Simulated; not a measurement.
# InGaAs2: substituted relatives

What happens to the structure of InGaAs2 under As → Sb, Ga → Tl? Each swap replaces an element on all its sites; cell and atoms are relaxed again.

Program: an electronic-structure code. Level of theory: DFT r2SCAN, scalar-relativistic, plane waves, PAW. These are calculated values, not measurements.

2 further runs of the same task are left out: 2 set aside as unsound or not needed.

### 1 Starting point

Symmetry: R3m, No. 160, trigonal system. Conventional cell: a = 4.163 Å, b = 4.163 Å, c = 20.480 Å, α = 90.00°, β = 90.00°, γ = 120.00°. In (site symmetry 3m) has 4 As at 2.59 to 2.64 Å as nearest neighbours. Ga (site symmetry 3m) has 4 As at 2.45 to 2.52 Å as nearest neighbours. Around As (site symmetry 3m) lie 1 Ga at 2.45 Å and 3 In at 2.59 Å. As (site symmetry 3m) has 3 Ga at 2.52 Å and 1 In at 2.64 Å as nearest neighbours.

Structure file:

```xyz
4
Lattice="2.0817 1.2019 6.8267 -2.0817 1.2019 6.8267 0.0000 -2.4037 6.8267" Properties=species:S:1:pos:R:3 pbc="T T T"
In    0.0000    0.0000   12.7888
Ga    0.0000    0.0000    2.5564
As    0.0000    0.0000    0.1091
As    0.0000    0.0000   10.1458
```

It goes back to an entry of the Materials Project, which need not be the stable form.

This cell was relaxed beforehand with the same method: volume 25.62 Å³/atom, gap on the mesh 0.12 eV.

### 2 As → Sb, Ga → Tl: the starting cell

The start of TlInSb2: fractional positions of relaxed InGaAs2, cell scaled by 1.083, a guess from tabulated radii.

### 3 Quick check of gap, pressure and forces (TlInSb2)

Input file input.yaml:

```yaml
crystal:
  lattice:
    - [2.2542197775, 1.3014743954, 7.3925021009]
    - [-2.2542197775, 1.3014743954, 7.3925021009]
    - [0.0, -2.6029487906, 7.3925021009]
  atoms:
    - { symbol: In, position: [0.6244506565, 0.6244506565, 0.6244506565] }
    - { symbol: Tl, position: [0.1248256547, 0.1248256547, 0.1248256547] }
    - { symbol: Sb, position: [0.005326808, 0.005326808, 0.005326808] }
    - { symbol: Sb, position: [0.4953978808, 0.4953978808, 0.4953978808] }
basis:
  ecutwfc: 500
kpoints:
  mp_grid: { grid: [6, 6, 6] }
hamiltonian:
  xc: r2scan
scf:
  occupations: { method: gaussian, width: 0.1 }
output:
  forces: true
  stress: true
  eigenvalues: true
```

Launch:

```sh
dft run input.yaml --threads 1 --pin off --max-ram 2560MiB --backend cpu --events-out ev --progress --plain --runs-dir out
```

The log of the run, cut to the lines that bear on the results:

```text
Warning: RAYON_NUM_THREADS=1 ignored (pool sized by the plan → 1); use --threads N
[...]
Pseudopotentials: kind: paw
Pseudopotential: In, paw, valence charge 13, recommended cutoff 500 eV (meta_gga), In.paw
Pseudopotential: Tl, paw, valence charge 13, recommended cutoff 500 eV (meta_gga), Tl.paw
Pseudopotential: Sb, paw, valence charge 15, recommended cutoff 500 eV (meta_gga), Sb.paw
Functional definition: r2SCAN
[...]
Crystal: 4 atoms, lattice volume = 130.129 Å³
Basis set: ecut = 500 eV, 3321 PW (Γ), FFT grids on a1−a3, a2−a3, a3, exchange–correlation on 144×144×240 points (64 copies of the dense FFT grid, shifted against one another)
[...]
SCF converged after 9 iterations
Free energy (F): -30068.481412 eV
[...]
E sigma→0 (E₀):  -30068.480795 eV
Entropy (-TS):   -0.001234 eV (-0.308 meV/atom)
Fermi energy:    8.324838 eV
[...]
--- Forces (eV/Å), atoms counted from 1 ---
  atom   1  In    -0.00000000    -0.00000000    -0.08586521
  atom   2  Tl    -0.00000000     0.00000000     0.64186607
  atom   3  Sb     0.00000000    -0.00000000    -1.89483279
  atom   4  Sb    -0.00000000     0.00000000     1.33882251
[...]
--- Stress (GPa, compression-positive) ---
        5.954144      -0.000000      -0.000000
       -0.000000       5.954144       0.000000
       -0.000000       0.000000       6.708441
  P = ⅓ Tr σ = 6.2056 GPa (62.056 kbar)
--- Band table (eV; the first three rows and the last of 32) ---
[...]
```

Wall time 43 s (1 thread of Intel Xeon at 2.50GHz (Skylake/Cascade Lake), shared host); peak memory 0.75 GiB.

The probe gives pressure 6.2 GPa, largest force 1.89 eV/Å, gap on this mesh none (metal). Stress or forces are large, so a loose relaxation on a coarse mesh comes first.

[end of part 1 of 3]
